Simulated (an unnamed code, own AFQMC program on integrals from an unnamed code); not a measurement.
**The silicon atom (triplet): AFQMC on the coupled-cluster ladder, aug-cc-pVTZ**

How near does AFQMC come to the top of the ladder for the silicon atom (triplet)?

Method: aug-cc-pVTZ, frozen cores; program: unnamed code, Gaussian basis, and an in-house AFQMC program on its integrals; all values are calculated.

The runs, in order: Full CI; PBE (unrestricted); r2SCAN (unrestricted); PBE0 (unrestricted); B3LYP (unrestricted); wB97M-V (unrestricted); B2PLYP (unrestricted); CCSD(T) on UHF; Full CI; Full CI (quintet); CCSDT(Q) on UHF; Phaseless AFQMC, CISD trial on UHF; Phaseless AFQMC, single-determinant trial on UHF; Free-projection AFQMC, CISD trial on UHF.

### 1 The atom

A free atom, in its lowest state of this spin that the program finds.

1 atom, charge 0, spin multiplicity 3.

### 2 Full CI

The input, in.yaml:

```yaml
crystal:
  periodic: [false, false, false]
  atoms:
    - {symbol: Si, position_ang: [0.000000, 0.000000, 0.000000]}
basis:
  gaussian: {orbitals: aug-cc-pVTZ}
magnetization: {spin_polarized: false, initial_magnetization: 2}
correlation: {method: fci, electrons: outside_noble_gas}
```

Launch:

```sh
> dft run in.yaml --threads 1 --pin off --events-out ev --progress --plain --max-ram 24576MiB --backend cuda --devices 0, --max-vram 18GiB
```

Standard output:

```text
Functional definition: HF
  name "HF"
  cite "Fock, Z. Phys. 61, 126 (1930) doi:10.1007/BF01340294"
  parent pbe
  exchange = exact_x
  correlation = 0
465 factors; integrals over basis functions are off by at most 3.3e-8 eV
mean field evaluation 1: about -7859.6549 eV, gradient 3.9e0 eV
mean field evaluation 2: about -7859.6549 eV, gradient 3.9e0 eV
mean field evaluation 4: about -7860.0706 eV, gradient 6.2e-1 eV
mean field evaluation 8: about -7860.0731 eV, gradient 4.9e-5 eV
mean field evaluation 16: about -7860.0731 eV, gradient 4.9e-5 eV
mean field evaluation 32: about -7860.0705 eV, gradient 3.1e-1 eV
mean field -7860.07306695 eV, -288.8523574616 hartree, gradient 7.4e-6 eV, S^2 2.000000; 3 other end points of the search recorded, 0 dependent functions left out
mean field evaluation 64: about -7860.1884 eV, gradient 2.6e-1 eV
5 core orbitals not correlated: weight in the atoms' cores, before any rotation towards them, 1.000 or more for the frozen orbitals, at most 0.000 for the correlated occupied ones
reference -7860.07306695 eV, -288.8523574616 hartree; 3, 1 occupied and 42, 44 virtual orbitals, 465 factors
state -7862.31205257 eV, -288.9346386654 hartree
Total energy: -7862.31205257 eV, -288.9346386654 hartree
```

It took 54 s on 1 × NVIDIA H100 80GB HBM3 with 1 thread of AMD EPYC 7R13 (Zen 3), shared host; peak host memory 1.6 GiB.

From the report: 121,972 determinants, symmetry B2g.

### 3 PBE (unrestricted)

The input, in.yaml:

```yaml
crystal:
  periodic: [false, false, false]
  atoms:
    - {symbol: Si, position_ang: [0.000000, 0.000000, 0.000000]}
basis:
  gaussian: {orbitals: aug-cc-pVTZ}
magnetization: {spin_polarized: true, initial_magnetization: 2}
hamiltonian: {xc: {name: PBE}}
output: {orbitals: {seedname: orbitals}}
```

Launch:

```sh
> dft run in.yaml --threads 1 --pin off --events-out ev --progress --plain --max-ram 8192MiB --backend cpu
```

Standard output:

```text
Functional definition: PBE
  name "PBE"
  cite "Perdew, Burke & Ernzerhof, Phys. Rev. Lett. 77, 3865 (1996) doi:10.1103/PhysRevLett.77.3865"
  parent pbe
  parameter kappa = 0.804
  parameter beta = 0.06672455060314922
  exchange = pbe_x(kappa = kappa, mu = beta*pi^2/3)
  correlation = pbe_c(beta = beta)
334 factors; their error is unknown
mean field evaluation 1: about -7870.1288 eV, gradient 3.5e0 eV
mean field evaluation 2: about -7870.2416 eV, gradient 2.1e0 eV
mean field evaluation 4: about -7870.2748 eV, gradient 6.6e-2 eV
mean field evaluation 8: about -7870.2700 eV, gradient 2.0e-4 eV
mean field evaluation 16: about -7870.2700 eV, gradient 9.5e-5 eV
mean field evaluation 32: about -7870.2700 eV, gradient 8.3e-2 eV
mean field -7870.27003303 eV, -289.2270890532 hartree, gradient 1.3e-5 eV, S^2 2.003944; 3 other end points of the search recorded, 0 dependent functions left out
reference -7870.27008678 eV, -289.2270910286 hartree; 8, 6 occupied and 42, 44 virtual orbitals, 334 factors
Total energy: -7870.27008678 eV, -289.2270910286 hartree
```

Run time: 1.1 s. Hardware: 1 thread of AMD EPYC 7R13 (Zen 3), shared host; peak memory 1.6 GiB.

From the report: ⟨S²⟩ of the determinant 2.004 (pure triplet: 2.00).

### 4 r2SCAN (unrestricted)

Changes to in.yaml since step 3:

```diff
@@ -7,3 +7,2 @@
 magnetization: {spin_polarized: true, initial_magnetization: 2}
-hamiltonian: {xc: {name: PBE}}
-output: {orbitals: {seedname: orbitals}}
+hamiltonian: {xc: {name: r2SCAN}}
```

Same command.

Standard output:

```text
Functional definition: r2SCAN
  name "r2SCAN"
  cite "Furness, Kaplan, Ning, Perdew & Sun, J. Phys. Chem. Lett. 11, 8208 (2020) doi:10.1021/acs.jpclett.0c02405"
  cite "Furness, Kaplan, Ning, Perdew & Sun, J. Phys. Chem. Lett. 11, 9248 (2020) doi:10.1021/acs.jpclett.0c03077"
  parent r2scan
  parameter k0 = 0.174
  parameter k1 = 0.065
  parameter a1 = 4.9479
  exchange = r2scan_x(k0 = k0, k1 = k1, a1 = a1)
  correlation = r2scan_c
334 factors; their error is unknown
mean field evaluation 1: about -7873.3849 eV, gradient 3.4e0 eV
mean field evaluation 2: about -7873.5101 eV, gradient 1.5e0 eV
mean field evaluation 4: about -7873.5241 eV, gradient 6.7e-2 eV
mean field evaluation 8: about -7873.5186 eV, gradient 1.0e-3 eV
mean field evaluation 16: about -7873.5222 eV, gradient 2.0e-1 eV
mean field evaluation 32: about -7873.5222 eV, gradient 2.0e-1 eV
mean field -7873.51862604 eV, -289.3464726442 hartree, gradient 1.3e-5 eV, S^2 2.009570; 4 other end points of the search recorded, 0 dependent functions left out
reference -7873.51864497 eV, -289.3464733402 hartree; 8, 6 occupied and 42, 44 virtual orbitals, 334 factors
Total energy: -7873.51864497 eV, -289.3464733402 hartree
```

It took 3 s on 1 thread of AMD EPYC 7R13 (Zen 3), shared host; peak memory 1.6 GiB.

From the report: ⟨S²⟩ of the determinant 2.010 (pure triplet: 2.00).

### 5 PBE0 (unrestricted)

Changes to in.yaml since step 4:

```diff
@@ -7,2 +7,3 @@
 magnetization: {spin_polarized: true, initial_magnetization: 2}
-hamiltonian: {xc: {name: r2SCAN}}
+hamiltonian: {xc: {name: PBE0}}
+output: {orbitals: {seedname: orbitals}}
```

Launched as before.

Standard output:

```text
Functional definition: PBE0
  name "PBE0"
  cite "Adamo & Barone, J. Chem. Phys. 110, 6158 (1999) doi:10.1063/1.478522"
  cite "Perdew, Burke & Ernzerhof, Phys. Rev. Lett. 77, 3865 (1996) doi:10.1103/PhysRevLett.77.3865"
  parent pbe
  parameter a = 0.25
  parameter kappa = 0.804
  parameter beta = 0.06672455060314922
  exchange = (1 - a)*pbe_x(kappa = kappa, mu = beta*pi^2/3) + a*exact_x
  correlation = pbe_c(beta = beta)
354 factors; their error is unknown
mean field evaluation 1: about -7870.8786 eV, gradient 2.8e0 eV
mean field evaluation 2: about -7870.9580 eV, gradient 9.9e-1 eV
mean field evaluation 4: about -7870.9644 eV, gradient 4.8e-2 eV
mean field evaluation 8: about -7871.0111 eV, gradient 6.0e-4 eV
mean field -7871.01106878 eV, -289.2543216147 hartree, gradient 3.5e-5 eV, S^2 2.005586; 0 other end points of the search recorded, 0 dependent functions left out
reference -7871.01110661 eV, -289.2543230048 hartree; 8, 6 occupied and 42, 44 virtual orbitals, 354 factors
Total energy: -7871.01110661 eV, -289.2543230048 hartree
```

It took 0.59 s on 1 thread of AMD EPYC 7R13 (Zen 3), shared host; peak memory 1.6 GiB.

From the report: ⟨S²⟩ of the determinant 2.006 (pure triplet: 2.00).

### 6 B3LYP (unrestricted)

Changes to in.yaml since step 5:

```diff
@@ -7,3 +7,2 @@
 magnetization: {spin_polarized: true, initial_magnetization: 2}
-hamiltonian: {xc: {name: PBE0}}
-output: {orbitals: {seedname: orbitals}}
+hamiltonian: {xc: {name: B3LYP}}
```

The command is unchanged.

Standard output, cut to the lines that bear on the results:

```text
Functional definition: B3LYP
  name "B3LYP"
  cite "Stephens, Devlin, Chabalowski & Frisch, J. Phys. Chem. 98, 11623 (1994) doi:10.1021/j100096a001"
  cite "Becke, Phys. Rev. A 38, 3098 (1988) doi:10.1103/PhysRevA.38.3098"
  cite "Lee, Yang & Parr, Phys. Rev. B 37, 785 (1988) doi:10.1103/PhysRevB.37.785"
  cite "Vosko, Wilk & Nusair, Can. J. Phys. 58, 1200 (1980) doi:10.1139/p80-159"
[...]
346 factors; their error is unknown
[...]
mean field -7874.88682835 eV, -289.3967531520 hartree, gradient 1.6e-5 eV, S^2 2.003960; 1 other end points of the search recorded, 0 dependent functions left out
reference -7874.88701221 eV, -289.3967599084 hartree; 8, 6 occupied and 42, 44 virtual orbitals, 346 factors
Total energy: -7874.88701221 eV, -289.3967599084 hartree
```

Wall time 0.98 s (1 thread of AMD EPYC 7R13 (Zen 3), shared host); peak memory 1.6 GiB.

From the report: ⟨S²⟩ of the determinant 2.004 (pure triplet: 2.00).

### 7 wB97M-V (unrestricted)

Changes to in.yaml since step 6:

```diff
@@ -7,2 +7,3 @@
 magnetization: {spin_polarized: true, initial_magnetization: 2}
-hamiltonian: {xc: {name: B3LYP}}
+hamiltonian: {xc: {name: wB97M-V}}
+output: {orbitals: {seedname: orbitals}}
```

Launched as before.

Standard output, cut to the lines that bear on the results:

```text
Functional definition: wB97M-V
  name "wB97M-V"
  cite "Mardirossian & Head-Gordon, J. Chem. Phys. 144, 214110 (2016) doi:10.1063/1.4952647"
  cite "Becke, J. Chem. Phys. 107, 8554 (1997) doi:10.1063/1.475007"
  cite "Vydrov & Van Voorhis, J. Chem. Phys. 133, 244103 (2010) doi:10.1063/1.3521275"
  # Of w^i u^j: cxij and so on, Table III.
[...]
  gx(w, u) = 1 - cx + cx01*u + cx10*w
  gss(w, u) = css00 + css04*u^4 + css10*w + css20*w^2 + css43*w^4*u^3
  gos(w, u) = cos00 + cos10*w + (cos20 + cos21*u)*w^2 + (cos60 + cos61*u)*w^6
[...]
      + integral(e_c_pw_mod_opposite_spin*gos(b97_w_opposite, b97_u_opposite)) + vv10(b, c)
337 factors; their error is unknown
102 factors; integrals over basis functions are off by at most 1.4e-4 eV
[...]
mean field -7873.83024923 eV, -289.3579245852 hartree, gradient 1.6e-5 eV, S^2 2.001544; 0 other end points of the search recorded, 0 dependent functions left out
reference -7873.83029788 eV, -289.3579263731 hartree; 8, 6 occupied and 42, 44 virtual orbitals, 337 factors
Total energy: -7873.83029788 eV, -289.3579263731 hartree
```

Run time: 1.5 s. Hardware: 1 thread of AMD EPYC 7R13 (Zen 3), shared host; peak memory 1.6 GiB.

From the report: ⟨S²⟩ of the determinant 2.002 (pure triplet: 2.00).

### 8 B2PLYP (unrestricted)

Changes to in.yaml since step 7:

```diff
@@ -7,3 +7,3 @@
 magnetization: {spin_polarized: true, initial_magnetization: 2}
-hamiltonian: {xc: {name: wB97M-V}}
-output: {orbitals: {seedname: orbitals}}
+hamiltonian: {xc: {name: B2PLYP}}
+correlation: {electrons: outside_noble_gas}
```

The command is unchanged.

Standard output, cut to the lines that bear on the results:

```text
Functional definition: B2PLYP
  name "B2PLYP"
  cite "Grimme, J. Chem. Phys. 124, 034108 (2006) doi:10.1063/1.2148954"
  cite "Becke, Phys. Rev. A 38, 3098 (1988) doi:10.1103/PhysRevA.38.3098"
  cite "Lee, Yang & Parr, Phys. Rev. B 37, 785 (1988) doi:10.1103/PhysRevB.37.785"
[...]
284 factors; integrals over basis functions are off by at most 2.1e-4 eV
[...]
mean field -7870.60127369 eV, -289.2392619231 hartree, gradient 9.2e-6 eV, S^2 2.007208; 0 other end points of the search recorded, 0 dependent functions left out
5 core orbitals not correlated: weight in the atoms' cores, before any rotation towards them, 1.000 or more for the frozen orbitals, at most 0.000 for the correlated occupied ones
reference -7870.60138600 eV, -289.2392660502 hartree; 3, 1 occupied and 42, 44 virtual orbitals, 284 factors
second order -1.98447021 eV of doubles, -0.00000000 eV of singles
Total energy: -7871.13719296 eV, -289.2589565927 hartree
```

It took 0.7 s on 1 thread of AMD EPYC 7R13 (Zen 3), shared host; peak memory 1.6 GiB.

From the report: ⟨S²⟩ of the determinant 2.007 (pure triplet: 2.00).

### 9 CCSD(T) on UHF

Changes to in.yaml since step 8:

```diff
@@ -7,3 +7,2 @@
 magnetization: {spin_polarized: true, initial_magnetization: 2}
-hamiltonian: {xc: {name: B2PLYP}}
-correlation: {electrons: outside_noble_gas}
+correlation: {method: ccsd_t, electrons: outside_noble_gas, hamiltonian_folder: ham}
```

Launch:

```sh
> dft run in.yaml --threads 1 --pin off --events-out ev --progress --plain --max-ram 24576MiB --backend cuda --devices 0, --max-vram 18GiB
```

Standard output, cut to the lines that bear on the results:

```text
Functional definition: HF
  name "HF"
  cite "Fock, Z. Phys. 61, 126 (1930) doi:10.1007/BF01340294"
  parent pbe
[...]
284 factors; integrals over basis functions are off by at most 2.1e-4 eV
[...]
mean field -7860.18926776 eV, -288.8566277627 hartree, gradient 2.1e-6 eV, S^2 2.015081; 6 other end points of the search recorded, 0 dependent functions left out
5 core orbitals not correlated: weight in the atoms' cores, before any rotation towards them, 1.000 or more for the frozen orbitals, at most 0.000 for the correlated occupied ones
reference -7860.18926776 eV, -288.8566277627 hartree; 3, 1 occupied and 42, 44 virtual orbitals, 284 factors
second order -1.54143893 eV of doubles, -0.00000000 eV of singles
cycle   1  -1.87630258 eV  change   -3.3e-1 eV  update   5.5e-2
[...]
cycle   9  -2.03141578 eV  change   -1.3e-6 eV  update   7.0e-7
perturbative correction -0.06945135 eV, -0.0025522901 hartree
Total energy: -7862.29013489 eV, -288.9338332057 hartree
```

Run time: 29 s. Hardware: 1 × NVIDIA H100 80GB HBM3 with 1 thread of AMD EPYC 7R13 (Zen 3), shared host; peak host memory 1.6 GiB.

From the report: ⟨S²⟩ of the determinant 2.015 (pure triplet: 2.00); correlation -2.1009 eV; T1 0.012; largest double amplitude 0.08.

This run also writes the integrals to the folder ham.

### 10 Full CI

The input, in.yaml:

```yaml
hamiltonian:
  integrals:
    folder: ../ham
correlation: {method: fci}
```

Launched as before.

Standard output:

```text
Functional definition: HF
  name "HF"
  cite "Fock, Z. Phys. 61, 126 (1930) doi:10.1007/BF01340294"
  parent pbe
  exchange = exact_x
  correlation = 0
reference -7860.18926776 eV, -288.8566277627 hartree; 3, 1 occupied and 42, 44 virtual orbitals, 284 factors
state -7862.31357001 eV, -288.9346944302 hartree
Total energy: -7862.31357001 eV, -288.9346944302 hartree
```

Wall time 52 s (1 × NVIDIA H100 80GB HBM3 with 1 thread of AMD EPYC 7R13 (Zen 3), shared host); peak host memory 1.6 GiB.

From the report: 79,609 determinants.

[end of part 1 of 2]
